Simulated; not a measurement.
# B2H5NOSi: single points with varied inputs, part 2 of 2

Gaussian basis; the settings change from run to run. The steps go on from the part before.

**9. wB97X-V/ANO-RCC-VTZP**

This run has atoms shaken by 0.08 Å, a grid of angular degree 23.

in.yaml reads:

```yaml
crystal:
  periodic: [false, false, false]
  atoms:
    - {symbol: B, position_ang: [-0.967484, 0.901020, -1.619177]}
    - {symbol: B, position_ang: [-0.212396, 0.271766, -0.379061]}
    - {symbol: N, position_ang: [-0.513346, -0.704200, 0.534719]}
    - {symbol: Si, position_ang: [1.068179, -0.514268, 1.165561]}
    - {symbol: O, position_ang: [1.344713, 0.245916, -0.269300]}
    - {symbol: H, position_ang: [-1.623231, 2.055207, -1.331328]}
    - {symbol: H, position_ang: [-1.058313, 0.375921, -2.780757]}
    - {symbol: H, position_ang: [-1.332085, -1.100693, 0.961496]}
    - {symbol: H, position_ang: [1.414024, 0.212170, 2.516442]}
    - {symbol: H, position_ang: [1.989586, -1.745337, 0.903654]}
basis:
  gaussian: {orbitals: ANO-RCC-VTZP, final_grid: {core_spheres: 8, valence_spheres: 7, degree: 23}}
hamiltonian: {xc: {name: wB97X-V}}
output: {forces: true}
```

Launch:

```bash
> dft run in.yaml --threads 2 --pin off --events-out ev --progress --plain --max-ram 4352MiB
```

Output, cut to the lines that bear on the results:

```text
Functional definition: wB97X-V
  name "wB97X-V"
  cite "Mardirossian & Head-Gordon, Phys. Chem. Chem. Phys. 16, 9904 (2014) doi:10.1039/C3CP54374A"
  cite "Becke, J. Chem. Phys. 107, 8554 (1997) doi:10.1063/1.475007"
  cite "Vydrov & Van Voorhis, J. Chem. Phys. 133, 244103 (2010) doi:10.1063/1.3521275"
[...]
      + integral(e_c_pw_opposite_spin*poly(b97_u_opposite, cos0, cos1)) + vv10(b, c)
1622 factors; their error is unknown
419 factors; integrals over basis functions are off by at most 1.4e-5 eV
[...]
mean field -12868.40759332 eV, -472.9052565345 hartree, gradient 2.5e-5 eV, S^2 0.000000; 0 other end points of the search recorded, 0 dependent functions left out
[...]
reference -12868.40758999 eV, -472.9052564121 hartree; 22, 22 occupied and 202, 202 virtual orbitals, 1622 factors
Total energy: -12868.40758999 eV, -472.9052564121 hartree
Relativity: scalar
Atom 0 at    -0.967484     0.901020    -1.619177 Å, force    -2.570447     2.799827    -2.064946 eV/Å
Atom 1 at    -0.212396     0.271766    -0.379061 Å, force     4.121927    -1.245745    -1.019858 eV/Å
Atom 2 at    -0.513346    -0.704200     0.534719 Å, force    -1.610562    -1.158188     2.957279 eV/Å
Atom 3 at     1.068179    -0.514268     1.165561 Å, force     3.185651    -1.581805     0.076413 eV/Å
Atom 4 at     1.344713     0.245916    -0.269300 Å, force    -2.558630     2.188390    -0.110481 eV/Å
Atom 5 at    -1.623231     2.055207    -1.331328 Å, force     1.112746    -2.036458    -0.948414 eV/Å
Atom 6 at    -1.058313     0.375921    -2.780757 Å, force     0.129804     0.796484     1.549190 eV/Å
Atom 7 at    -1.332085    -1.100693     0.961496 Å, force    -0.337896     0.326208    -0.367663 eV/Å
Atom 8 at     1.414024     0.212170     2.516442 Å, force    -0.681633    -0.624135    -1.157739 eV/Å
Atom 9 at     1.989586    -1.745337     0.903654 Å, force    -0.790961     0.535423     1.086217 eV/Å
Dipole moment:    -0.479565    -0.154384     0.423258 e Å
```

It took 26 s on 2 threads of Arm Neoverse V1, shared host; peak memory 0.99 GiB.

Largest force 4.425 eV/Å, dipole 3.16 D.

**10. PBE0-DH/def2-mTZVPP**

in.yaml reads:

```yaml
crystal:
  periodic: [false, false, false]
  atoms:
    - {symbol: B, position_ang: [-1.027072, 0.944858, -1.602663]}
    - {symbol: B, position_ang: [-0.135404, 0.234964, -0.364888]}
    - {symbol: N, position_ang: [-0.501952, -0.659672, 0.697455]}
    - {symbol: Si, position_ang: [1.159627, -0.586149, 1.153046]}
    - {symbol: O, position_ang: [1.252158, 0.435511, -0.168308]}
    - {symbol: H, position_ang: [-1.565060, 2.006440, -1.466339]}
    - {symbol: H, position_ang: [-1.160619, 0.416041, -2.669208]}
    - {symbol: H, position_ang: [-1.372566, -1.076867, 0.960710]}
    - {symbol: H, position_ang: [1.478704, 0.064136, 2.447592]}
    - {symbol: H, position_ang: [1.955282, -1.830563, 1.015504]}
basis:
  gaussian: {orbitals: def2-mTZVPP}
hamiltonian: {xc: {name: PBE0-DH}}
output: {forces: true}
```

Launched as before.

Output, cut to the lines that bear on the results:

```text
Functional definition: PBE0-DH
  name "PBE0-DH"
  cite "Brémond & Adamo, J. Chem. Phys. 135, 024106 (2011) doi:10.1063/1.3604569"
  cite "Perdew, Burke & Ernzerhof, Phys. Rev. Lett. 77, 3865 (1996) doi:10.1103/PhysRevLett.77.3865"
[...]
1270 factors; integrals over basis functions are off by at most 1.3e-3 eV
[...]
mean field -12839.79989089 eV, -471.8539428613 hartree, gradient 3.4e-6 eV, S^2 0.000000; 0 other end points of the search recorded, 0 dependent functions left out
9 core orbitals not correlated: weight in the atoms' cores, before any rotation towards them, 1.000 or more for the frozen orbitals, at most 0.000 for the correlated occupied ones
reference -12839.79991609 eV, -471.8539437875 hartree; 13, 13 occupied and 116, 116 virtual orbitals, 1270 factors
second order -21.77461932 eV of doubles, -0.00000000 eV of singles
[...]
Total energy: -12842.52174351 eV, -471.9539691001 hartree
Atom 0 at    -1.027072     0.944858    -1.602663 Å, force    -0.083865     0.064415    -0.113398 eV/Å
Atom 1 at    -0.135404     0.234964    -0.364888 Å, force     0.051453     0.023216    -0.013919 eV/Å
Atom 2 at    -0.501952    -0.659672     0.697455 Å, force    -0.027607     0.064184    -0.094063 eV/Å
Atom 3 at     1.159627    -0.586149     1.153046 Å, force     0.207093    -0.127411     0.237605 eV/Å
Atom 4 at     1.252158     0.435511    -0.168308 Å, force    -0.248371    -0.069961     0.009951 eV/Å
Atom 5 at    -1.565060     2.006440    -1.466339 Å, force     0.059273    -0.110129    -0.009028 eV/Å
Atom 6 at    -1.160619     0.416041    -2.669208 Å, force     0.017813     0.051246     0.113237 eV/Å
Atom 7 at    -1.372566    -1.076867     0.960710 Å, force     0.129937     0.049766    -0.023314 eV/Å
Atom 8 at     1.478704     0.064136     2.447592 Å, force    -0.032273    -0.053919    -0.115089 eV/Å
Atom 9 at     1.955282    -1.830563     1.015504 Å, force    -0.073453     0.108595     0.008018 eV/Å
Dipole moment:    -0.246287    -0.290460     0.302770 e Å
```

Run time: 11 s. Hardware: 2 threads of Arm Neoverse V1, shared host; peak memory 0.49 GiB.

Largest force 0.340 eV/Å, dipole 2.34 D.

**11. All runs side by side**

| level | charge | multiplicity | geometry | functions | energy (eV) | time |
| --- | --- | --- | --- | --- | --- | --- |
| wPBEh/cc-pVTZ-DK | -1 | 2 | relaxed | 224 | -12863.707 | 19 s |
| BCCD(T)/6-31G* | 1 | 2 | relaxed, point charge | 89 | -12809.991 | 79 s |
| rPW86-PBE/aug-cc-pVDZ | 1 | 2 | scaled, point charge | 164 | -12860.741 | 44 s |
| B3LYP5/aug-cc-pVDZ | 1 | 2 | relaxed | 164 | -12837.226 | 57 s |
| r2SCANh/def2-mTZVP | 0 | 1 | relaxed | 118 | -12848.547 | 4.9 s |
| wB97M-V/6-31G | 1 | 2 | relaxed | 59 | -12834.056 | 15 s |
| SPW92/cc-pVDZ | -1 | 2 | shaken | 99 | -12775.100 | 4.2 s |
| wB97X-V/ANO-RCC-VTZP | 0 | 1 | shaken | 224 | -12868.408 | 26 s |
| PBE0-DH/def2-mTZVPP | 0 | 1 | relaxed | 138 | -12842.522 | 11 s |

**12. Summary of results**

This closing draws on all 2 parts.

| quantity | value |
| --- | --- |
| runs | 9 |
| quickest | SPW92/cc-pVDZ, 4.2 s |
| slowest | BCCD(T)/6-31G*, 79 s |
| spread of total energies, same state and geometry | 6.0 eV |
| dipole, same state and geometry | 2.30 to 2.34 D |

What this shows: Run time spans a factor of 19, from SPW92/cc-pVDZ to BCCD(T)/6-31G*. The jobs differ in tasks and options as well as level. At the PBE0-D4/def2-TZVP geometry and in the same state, runs without warnings or point charges leave forces up to 0.34 eV/Å (PBE0-DH/def2-mTZVPP), against 4.4 eV/Å where the atoms were moved.
